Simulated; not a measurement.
**AlAs (triplet): wave-function methods side by side at distance Al1–As2 = 6.183 Å, cc-pVDZ**

Aim: climb from Hartree-Fock through coupled cluster and multireference methods for AlAs (triplet) at one geometry and basis, and see what each rung misses.

The runs use an electronic-structure code, Gaussian basis; cc-pVDZ, core rule «outside noble gas», up to 19 orbitals frozen.

To be run: UHF; CCSD(T) on ROHF; CCSD(T) on UHF; BCCD(T) on ROHF; CISD as a restricted active space (open shells left free, so some higher excitations enter); CCSDT(Q) on UHF; CCSDTQ on ROHF; CCSDTQ on UHF; CASSCF and MRCISD+Q, 4 electrons in 4 orbitals; CASSCF and NEVPT2, 4 electrons in 4 orbitals; CASSCF and MRCISD+Q, 8 electrons in 8 orbitals; CASSCF and NEVPT2, 8 electrons in 8 orbitals; Full CI.

2 further runs of the same task are left out: 2 for a known fault of the program. Runs told in other sessions of the task aren't counted.

## 1. The system

The geometry derives from a PBE0/def2-TZVP stationary point (not a proven minimum). One bond is set to the value named and the two fragments are kept rigid. No spin-orbit coupling is included. The filled d shell of As may be among the frozen orbitals whatever the setting's name suggests.

2 atoms, charge 0, spin multiplicity 3.

Atoms are counted from 1 here; the program's logs count them from 0.

No contacts short enough for the rule that draws bonds.

Coordinates:

```xyz
2

Al    0.0000    0.0000    0.0000
As    0.0000    0.0000    6.1830
```

In the tables R marks a restricted open-shell determinant and U an unrestricted one; 'pair' is the active space of 4 electrons in 4 orbitals; 'valence' is the active space of 8 electrons in 8 orbitals; energies count from the table's Hartree-Fock row.

## 2. UHF

Contents of in.yaml:

```yaml
crystal:
  periodic: [false, false, false]
  atoms:
    - {symbol: Al, position_ang: [0.000000, 0.000000, 0.000000]}
    - {symbol: As, position_ang: [0.000000, 0.000000, 6.183000]}
basis:
  gaussian: {orbitals: cc-pVDZ}
magnetization: {spin_polarized: true, initial_magnetization: 2}
hamiltonian: {xc: hf}
output: {orbitals: {seedname: orbitals}}
```

Started as:

```console
$ dft run in.yaml --threads 1 --pin off --events-out ev --progress --plain --max-ram 2560MiB --backend cpu
```

What it wrote, cut to the lines that bear on the results:

```text
Functional definition: HF
  name "HF"
  cite "Fock, Z. Phys. 61, 126 (1930) doi:10.1007/BF01340294"
  parent pbe
[...]
511 factors; integrals over basis functions are off by at most 2.0e-4 eV
[...]
mean field -67376.49359259 eV, -2476.0404701002 hartree, gradient 3.8e-6 eV, S^2 3.013560; 5 other end points of the search recorded, 0 dependent functions left out
reference -67376.49359259 eV, -2476.0404701002 hartree; 24, 22 occupied and 21, 23 virtual orbitals, 511 factors
Total energy: -67376.49359259 eV, -2476.0404701002 hartree
```

It took 3.7 s on 1 thread of AMD EPYC 7R13, shared host.

From the report: ⟨S²⟩ of the determinant 3.014 (pure triplet: 2.00). The determinant of HF (⟨S²⟩ 3.01) is far from a pure spin state, so its energy mixes those of several spin states; that is harmless only where they are near-degenerate.

## 3. CCSD(T) on ROHF

Contents of in.yaml:

```yaml
crystal:
  periodic: [false, false, false]
  atoms:
    - {symbol: Al, position_ang: [0.000000, 0.000000, 0.000000]}
    - {symbol: As, position_ang: [0.000000, 0.000000, 6.183000]}
basis:
  gaussian: {orbitals: cc-pVDZ}
magnetization: {spin_polarized: false, initial_magnetization: 2}
correlation: {method: ccsd_t, electrons: outside_noble_gas}
```

Same command.

What it wrote, cut to the lines that bear on the results:

```text
Functional definition: HF
  name "HF"
  cite "Fock, Z. Phys. 61, 126 (1930) doi:10.1007/BF01340294"
  parent pbe
[...]
511 factors; integrals over basis functions are off by at most 2.0e-4 eV
[...]
mean field -67373.96497177 eV, -2475.9475449988 hartree, gradient 4.0e-6 eV, S^2 2.000000; 34 other end points of the search recorded, 0 dependent functions left out
[...]
determinant -67373.96497177 eV, -2475.9475449988 hartree, with singles and doubles -67377.69604078 eV, -2476.0846592561 hartree
[...]
reference -67372.77160477 eV, -2475.9036895707 hartree; 5, 3 occupied and 21, 23 virtual orbitals, 511 factors
second order -4.18233020 eV of doubles, -0.11653229 eV of singles
cycle   1  -3.73931618 eV  change    -1.0e0 eV  update   1.8e-1
[...]
cycle  32  -6.87872379 eV  change   -5.3e-6 eV  update   2.7e-6
perturbative correction -0.25416955 eV, -0.0093405585 hartree
WARN: these amplitudes may be one of several solutions (largest doubles amplitude 0.20, level shift 5.28 eV)
Total energy: -67379.90449811 eV, -2476.1658185658 hartree
```

Wall time 29 s (1 thread of AMD EPYC 7R13, shared host).

From the report: correlation -7.1329 eV; T1 0.483; largest double amplitude 0.20. The report flags that the cluster equations may have other roots.

## 4. CCSD(T) on UHF

Edit in.yaml of step 3 so:

```diff
@@ -7,3 +7,3 @@
   gaussian: {orbitals: cc-pVDZ}
-magnetization: {spin_polarized: false, initial_magnetization: 2}
+magnetization: {spin_polarized: true, initial_magnetization: 2}
 correlation: {method: ccsd_t, electrons: outside_noble_gas}
```

Same command.

What it wrote, cut to the lines that bear on the results:

```text
Functional definition: HF
  name "HF"
  cite "Fock, Z. Phys. 61, 126 (1930) doi:10.1007/BF01340294"
  parent pbe
[...]
511 factors; integrals over basis functions are off by at most 2.0e-4 eV
[...]
mean field -67376.49359259 eV, -2476.0404701002 hartree, gradient 2.4e-11 eV, S^2 3.013560; 21 other end points of the search recorded, 0 dependent functions left out
[...]
19 core orbitals not correlated: weight in the atoms' cores, before any rotation towards them, 1.000 or more for the frozen orbitals, at most 0.000 for the correlated occupied ones
reference -67376.49359259 eV, -2476.0404701002 hartree; 5, 3 occupied and 21, 23 virtual orbitals, 511 factors
second order -2.32328449 eV of doubles, -0.00000000 eV of singles
cycle   1  -3.17418091 eV  change    9.0e-7 eV  update   6.9e-6
perturbative correction -0.03852465 eV, -0.0014157546 hartree
Total energy: -67379.70629815 eV, -2476.1585348519 hartree
```

Run time: 21 s. Hardware: 1 thread of AMD EPYC 7R13, shared host.

From the report: ⟨S²⟩ of the determinant 3.014 (pure triplet: 2.00); correlation -3.2127 eV; T1 0.009; largest double amplitude 0.10. The determinant of CCSD(T) (⟨S²⟩ 3.01) is far from a pure spin state, so its energy mixes those of several spin states; high orders of coupled cluster remove much of that, low ones don't.

## 5. BCCD(T) on ROHF

Contents of in.yaml:

```yaml
crystal:
  periodic: [false, false, false]
  atoms:
    - {symbol: Al, position_ang: [0.000000, 0.000000, 0.000000]}
    - {symbol: As, position_ang: [0.000000, 0.000000, 6.183000]}
basis:
  gaussian: {orbitals: cc-pVDZ}
magnetization: {spin_polarized: false, initial_magnetization: 2}
correlation: {method: bccd_t, electrons: outside_noble_gas}
```

The command is unchanged.

What it wrote, cut to the lines that bear on the results:

```text
Functional definition: HF
  name "HF"
  cite "Fock, Z. Phys. 61, 126 (1930) doi:10.1007/BF01340294"
  parent pbe
[...]
511 factors; integrals over basis functions are off by at most 2.0e-4 eV
[...]
mean field -67373.96497177 eV, -2475.9475449988 hartree, gradient 4.0e-6 eV, S^2 2.000000; 34 other end points of the search recorded, 0 dependent functions left out
[...]
determinant -67373.96497177 eV, -2475.9475449988 hartree, with singles and doubles -67377.69604078 eV, -2476.0846592561 hartree
[...]
reference -67372.77160477 eV, -2475.9036895707 hartree; 5, 3 occupied and 21, 23 virtual orbitals, 511 factors
second order -4.18233020 eV of doubles, -0.11653229 eV of singles
cycle   1  -8.02959761 eV  change    -1.2e0 eV  update   2.2e-1
[...]
cycle  27  -6.87689692 eV  change    2.7e-7 eV  update   1.4e-6
perturbative correction -0.04029638 eV, -0.0014808646 hartree
WARN: these amplitudes may be one of several solutions (largest doubles amplitude 0.10, level shift 5.28 eV)
Total energy: -67379.68879808 eV, -2476.1578917358 hartree
```

Wall time 29 s (1 thread of AMD EPYC 7R13, shared host).

From the report: correlation -6.9172 eV; largest double amplitude 0.10. The report flags that the cluster equations may have other roots.

## 6. CISD as a restricted active space (open shells left free, so some higher excitations enter)

Edit in.yaml of step 5 so:

```diff
@@ -8,2 +8,2 @@
 magnetization: {spin_polarized: false, initial_magnetization: 2}
-correlation: {method: bccd_t, electrons: outside_noble_gas}
+correlation: {active_space: {ras: {orbitals: [3, 2, 21], electrons: 8, max_holes: 2, max_particles: 2}, fixed_orbitals: true}}
```

The command is unchanged.

What it wrote, cut to the lines that bear on the results:

```text
Functional definition: HF
  name "HF"
  cite "Fock, Z. Phys. 61, 126 (1930) doi:10.1007/BF01340294"
  parent pbe
[...]
511 factors; integrals over basis functions are off by at most 2.0e-4 eV
[...]
mean field -67373.96497177 eV, -2475.9475449988 hartree, gradient 4.0e-6 eV, S^2 2.000000; 30 other end points of the search recorded, 0 dependent functions left out
reference -67373.96497177 eV, -2475.9475449988 hartree; 24, 22 occupied and 21, 23 virtual orbitals, 511 factors
state -67377.66198984 eV, -2476.0834079069 hartree
Total energy: -67377.66198984 eV, -2476.0834079069 hartree
```

It took 16 s on 1 thread of AMD EPYC 7R13, shared host.

From the report: 9,368 determinants.

## 7. CCSDT(Q) on UHF

Contents of in.yaml:

```yaml
crystal:
  periodic: [false, false, false]
  atoms:
    - {symbol: Al, position_ang: [0.000000, 0.000000, 0.000000]}
    - {symbol: As, position_ang: [0.000000, 0.000000, 6.183000]}
basis:
  gaussian: {orbitals: cc-pVDZ}
magnetization: {spin_polarized: true, initial_magnetization: 2}
correlation: {method: ccsdt_q, electrons: outside_noble_gas}
```

The command is unchanged.

What it wrote, cut to the lines that bear on the results:

```text
Functional definition: HF
  name "HF"
  cite "Fock, Z. Phys. 61, 126 (1930) doi:10.1007/BF01340294"
  parent pbe
[...]
803 factors; integrals over basis functions are off by at most 6.7e-8 eV
[...]
mean field -67376.49359804 eV, -2476.0404703003 hartree, gradient 2.9e-6 eV, S^2 3.013560; 33 other end points of the search recorded, 0 dependent functions left out
[...]
reference -67376.49359804 eV, -2476.0404703003 hartree; 5, 3 occupied and 21, 23 virtual orbitals, 803 factors
second order -2.32329744 eV of doubles, -0.00000000 eV of singles
cycle   1  -2.91366429 eV  change   -5.9e-1 eV  update   7.6e-2
[...]
cycle  43  -3.22766152 eV  change   -3.5e-9 eV  update   7.4e-7
perturbative correction -0.00160304 eV, -0.0000589105 hartree
Total energy: -67379.72286259 eV, -2476.1591435837 hartree
```

Run time: 41 s. Hardware: 1 thread of AMD EPYC 7R13, shared host.

From the report: ⟨S²⟩ of the determinant 3.014 (pure triplet: 2.00); correlation -3.2293 eV; T1 0.009; largest double amplitude 0.10. The determinant of CCSDT(Q) (⟨S²⟩ 3.01) is far from a pure spin state, so its energy mixes those of several spin states; high orders of coupled cluster remove much of that, low ones don't.

## 8. CCSDTQ on ROHF

Contents of in.yaml:

```yaml
crystal:
  periodic: [false, false, false]
  atoms:
    - {symbol: Al, position_ang: [0.000000, 0.000000, 0.000000]}
    - {symbol: As, position_ang: [0.000000, 0.000000, 6.183000]}
basis:
  gaussian: {orbitals: cc-pVDZ}
magnetization: {spin_polarized: false, initial_magnetization: 2}
correlation: {method: ccsdtq, electrons: outside_noble_gas}
```

Started as:

```console
$ dft run in.yaml --threads 2 --pin off --events-out ev --progress --plain --max-ram 15360MiB --backend cuda --devices 0, --max-vram 18GiB
```

What it wrote:

```text
Functional definition: HF
  name "HF"
  cite "Fock, Z. Phys. 61, 126 (1930) doi:10.1007/BF01340294"
  parent pbe
  exchange = exact_x
  correlation = 0
803 factors; integrals over basis functions are off by at most 6.7e-8 eV
mean field evaluation 1: about -67371.8429 eV, gradient 9.5e0 eV
mean field evaluation 2: about -67371.8430 eV, gradient 9.5e0 eV
mean field evaluation 4: about -67372.0603 eV, gradient 7.0e0 eV
mean field evaluation 8: about -67372.0605 eV, gradient 7.0e0 eV
mean field evaluation 16: about -67373.2992 eV, gradient 1.7e-5 eV
mean field evaluation 32: about -67370.7037 eV, gradient 1.3e1 eV
mean field evaluation 64: about -67373.9240 eV, gradient 2.5e-5 eV
mean field evaluation 96: about -67373.9457 eV, gradient 2.4e-6 eV
mean field evaluation 128: about -67373.3038 eV, gradient 8.7e0 eV
mean field evaluation 160: about -67373.9550 eV, gradient 3.2e-2 eV
mean field evaluation 192: about -67373.9649 eV, gradient 1.3e-2 eV
mean field evaluation 224: about -67373.9538 eV, gradient 1.5e-5 eV
mean field evaluation 256: about -67373.9568 eV, gradient 1.4e-2 eV
mean field evaluation 288: about -67373.9588 eV, gradient 1.3e-1 eV
mean field evaluation 320: about -67373.9625 eV, gradient 1.7e-1 eV
mean field evaluation 352: about -67373.9560 eV, gradient 9.2e-1 eV
mean field evaluation 384: about -67373.9525 eV, gradient 1.4e-1 eV
mean field evaluation 416: about -67373.9445 eV, gradient 2.1e-1 eV
mean field evaluation 448: about -67373.9393 eV, gradient 1.1e-3 eV
mean field evaluation 480: about -67373.6979 eV, gradient 4.4e0 eV
mean field evaluation 512: about -67373.9303 eV, gradient 1.6e-1 eV
mean field evaluation 544: about -67373.9538 eV, gradient 8.4e-7 eV
mean field evaluation 576: about -67371.3624 eV, gradient 1.2e1 eV
mean field evaluation 608: about -67373.9240 eV, gradient 1.7e-3 eV
mean field evaluation 640: about -67373.9240 eV, gradient 2.8e-3 eV
mean field evaluation 672: about -67373.9404 eV, gradient 6.2e-2 eV
mean field evaluation 704: about -67373.9404 eV, gradient 6.4e-2 eV
mean field evaluation 736: about -67373.9341 eV, gradient 3.3e-3 eV
mean field evaluation 768: about -67372.1690 eV, gradient 2.7e-2 eV
mean field evaluation 800: about -67372.1690 eV, gradient 5.2e-4 eV
mean field evaluation 832: about -67373.7099 eV, gradient 4.4e0 eV
mean field evaluation 864: about -67373.9569 eV, gradient 1.2e-2 eV
mean field evaluation 896: about -67373.9650 eV, gradient 6.3e-3 eV
mean field evaluation 928: about -67373.9277 eV, gradient 1.3e0 eV
mean field evaluation 960: about -67373.9404 eV, gradient 1.7e-3 eV
mean field evaluation 992: about -67373.9341 eV, gradient 1.1e-4 eV
mean field evaluation 1024: about -67373.9089 eV, gradient 1.3e0 eV
mean field evaluation 1056: about -67372.1692 eV, gradient 8.8e-2 eV
mean field evaluation 1088: about -67372.1690 eV, gradient 1.8e-3 eV
mean field evaluation 1120: about -67373.9449 eV, gradient 1.1e-1 eV
mean field evaluation 1152: about -67373.9404 eV, gradient 2.3e-4 eV
mean field evaluation 1184: about -67373.9527 eV, gradient 3.8e-1 eV
mean field evaluation 1216: about -67373.9650 eV, gradient 1.4e-3 eV
mean field evaluation 1248: about -67373.9457 eV, gradient 8.4e-3 eV
mean field evaluation 1280: about -67373.9309 eV, gradient 2.3e-2 eV
mean field evaluation 1312: about -67373.2982 eV, gradient 1.6e-1 eV
mean field evaluation 1344: about -67372.1690 eV, gradient 1.7e-4 eV
mean field evaluation 1376: about -67373.9169 eV, gradient 2.4e0 eV
mean field evaluation 1408: about -67373.9341 eV, gradient 3.4e-4 eV
mean field evaluation 1440: about -67373.9404 eV, gradient 6.0e-4 eV
mean field evaluation 1472: about -67373.9341 eV, gradient 5.3e-3 eV
mean field evaluation 1504: about -67373.9569 eV, gradient 9.7e-4 eV
mean field evaluation 1536: about -67373.9227 eV, gradient 3.0e-1 eV
mean field evaluation 1568: about -67373.2979 eV, gradient 1.6e-1 eV
mean field evaluation 1600: about -67372.1721 eV, gradient 7.9e-1 eV
mean field evaluation 1632: about -67373.4865 eV, gradient 5.3e0 eV
mean field evaluation 1664: about -67373.8942 eV, gradient 2.4e0 eV
mean field evaluation 1696: about -67373.8975 eV, gradient 2.4e0 eV
mean field evaluation 1728: about -67373.9569 eV, gradient 7.1e-3 eV
mean field evaluation 1760: about -67373.9537 eV, gradient 9.8e-2 eV
mean field evaluation 1792: about -67373.9456 eV, gradient 2.1e-2 eV
mean field evaluation 1824: about -67373.9240 eV, gradient 7.4e-2 eV
mean field evaluation 1856: about -67372.1746 eV, gradient 8.9e-1 eV
mean field evaluation 1888: about -67373.3816 eV, gradient 8.4e0 eV
mean field evaluation 1920: about -67373.9331 eV, gradient 5.5e-1 eV
mean field evaluation 1952: about -67373.9366 eV, gradient 6.3e-1 eV
mean field evaluation 1984: about -67373.9650 eV, gradient 6.4e-4 eV
mean field evaluation 2016: about -67373.9309 eV, gradient 3.6e-4 eV
mean field evaluation 2048: about -67373.9287 eV, gradient 9.0e-1 eV
mean field evaluation 2080: about -67373.8910 eV, gradient 1.7e0 eV
mean field evaluation 2112: about -67372.2029 eV, gradient 9.4e-1 eV
mean field evaluation 2144: about -67373.3631 eV, gradient 8.4e0 eV
mean field evaluation 2176: about -67373.9647 eV, gradient 8.0e-2 eV
mean field evaluation 2208: about -67373.9393 eV, gradient 2.7e-4 eV
mean field evaluation 2240: about -67373.9307 eV, gradient 1.6e0 eV
mean field evaluation 2272: about -67373.9404 eV, gradient 1.0e-3 eV
mean field evaluation 2304: about -67373.9264 eV, gradient 1.0e0 eV
mean field evaluation 2336: about -67373.8972 eV, gradient 1.7e0 eV
mean field evaluation 2368: about -67372.1708 eV, gradient 2.2e-1 eV
mean field evaluation 2400: about -67373.9333 eV, gradient 1.0e-1 eV
mean field -67373.96499054 eV, -2475.9475456887 hartree, gradient 3.7e-6 eV, S^2 2.000000; 34 other end points of the search recorded, 0 dependent functions left out
[... 12 lines left out ...]
determinant -67373.96499054 eV, -2475.9475456887 hartree, with singles and doubles -67377.69605676 eV, -2476.0846598431 hartree
determinant -67373.95689022 eV, -2475.9472480073 hartree, with singles and doubles -67377.69782467 eV, -2476.0847248127 hartree
determinant -67373.95378029 eV, -2475.9471337197 hartree, with singles and doubles -67377.69615941 eV, -2476.0846636156 hartree
determinant -67373.94565490 eV, -2475.9468351170 hartree, with singles and doubles -67377.69472517 eV, -2476.0846109081 hartree
determinant -67373.94040982 eV, -2475.9466423637 hartree, with singles and doubles -67377.69223117 eV, -2476.0845192553 hartree
determinant -67373.93932893 eV, -2475.9466026419 hartree, with singles and doubles -67377.69207987 eV, -2476.0845136954 hartree
determinant -67373.93412848 eV, -2475.9464115287 hartree, with singles and doubles -67377.68855864 eV, -2476.0843842924 hartree
determinant -67373.93092166 eV, -2475.9462936803 hartree, with singles and doubles -67377.68666894 eV, -2476.0843148473 hartree
determinant -67373.92401353 eV, -2475.9460398112 hartree, with singles and doubles -67377.68317379 eV, -2476.0841864027 hartree
determinant -67373.29918998 eV, -2475.9230779695 hartree, with singles and doubles -67378.35092825 eV, -2476.1087259268 hartree
determinant -67372.77157735 eV, -2475.9036885629 hartree, with singles and doubles -67378.01803418 eV, -2476.0964922952 hartree
determinant -67372.16899062 eV, -2475.8815439089 hartree, with no singles and doubles
determinant -67373.29918998 eV, -2475.9230779695 hartree, with singles and doubles -67379.63852749 eV, -2476.1560443258 hartree
determinant -67372.77157735 eV, -2475.9036885629 hartree, with singles and doubles -67379.65037991 eV, -2476.1564798945 hartree
determinant -67372.65461753 eV, -2475.8993903687 hartree, with singles and doubles -67378.38585104 eV, -2476.1100093153 hartree
determinant -67372.65461753 eV, -2475.8993903687 hartree, with singles and doubles -67379.64170958 eV, -2476.1561612657 hartree
unrestricted determinant -67376.49359804 eV, -2476.0404703003 hartree, S^2 3.0136
19 core orbitals not correlated: weight in the atoms' cores, before any rotation towards them, 1.000 or more for the frozen orbitals, at most 0.000 for the correlated occupied ones
[... 1 line left out ...]
second order -4.18242138 eV of doubles, -0.11653337 eV of singles
[... 299 lines left out ...]
the amplitudes didn't converge, or were refused; trying again from the screening CCSD amplitudes
[... 299 lines left out ...]
Error: not converged in 300 cycles: update norm 5.973e-3, energy change -1.817e-3 eV, smallest ratio of the change in the update to the step in singles and doubles: 1.1e-4
```

It took 2.9 min on 1 × H100 (card shared with other runs) with 2 threads of AMD EPYC 7R13, shared host; peak host memory 0.85 GiB.

The run did not converge; it gives no energy for the table.

## 9. CCSDTQ on UHF

Edit in.yaml of step 8 so:

```diff
@@ -7,3 +7,3 @@
   gaussian: {orbitals: cc-pVDZ}
-magnetization: {spin_polarized: false, initial_magnetization: 2}
+magnetization: {spin_polarized: true, initial_magnetization: 2}
 correlation: {method: ccsdtq, electrons: outside_noble_gas}
```

Launched as before.

What it wrote, cut to the lines that bear on the results:

```text
Functional definition: HF
  name "HF"
  cite "Fock, Z. Phys. 61, 126 (1930) doi:10.1007/BF01340294"
  parent pbe
[...]
803 factors; integrals over basis functions are off by at most 6.7e-8 eV
[...]
mean field -67376.49359804 eV, -2476.0404703003 hartree, gradient 2.9e-6 eV, S^2 3.013560; 33 other end points of the search recorded, 0 dependent functions left out
[...]
reference -67376.49359804 eV, -2476.0404703003 hartree; 5, 3 occupied and 21, 23 virtual orbitals, 803 factors
second order -2.32329744 eV of doubles, -0.00000000 eV of singles
cycle   1  -2.91366494 eV  change   -5.9e-1 eV  update   7.6e-2
[...]
cycle 120  -3.22984748 eV  change   4.3e-12 eV  update   8.1e-7
Total energy: -67379.72344551 eV, -2476.1591650057 hartree
```

It took 66 s on 1 × H100 (card shared with other runs) with 2 threads of AMD EPYC 7R13, shared host; peak host memory 0.85 GiB.

From the report: ⟨S²⟩ of the determinant 3.014 (pure triplet: 2.00); correlation -3.2298 eV; T1 0.009; largest double amplitude 0.10. The determinant of CCSDTQ (⟨S²⟩ 3.01) is far from a pure spin state, so its energy mixes those of several spin states; high orders of coupled cluster remove much of that, low ones don't.

[end of part 1 of 2]
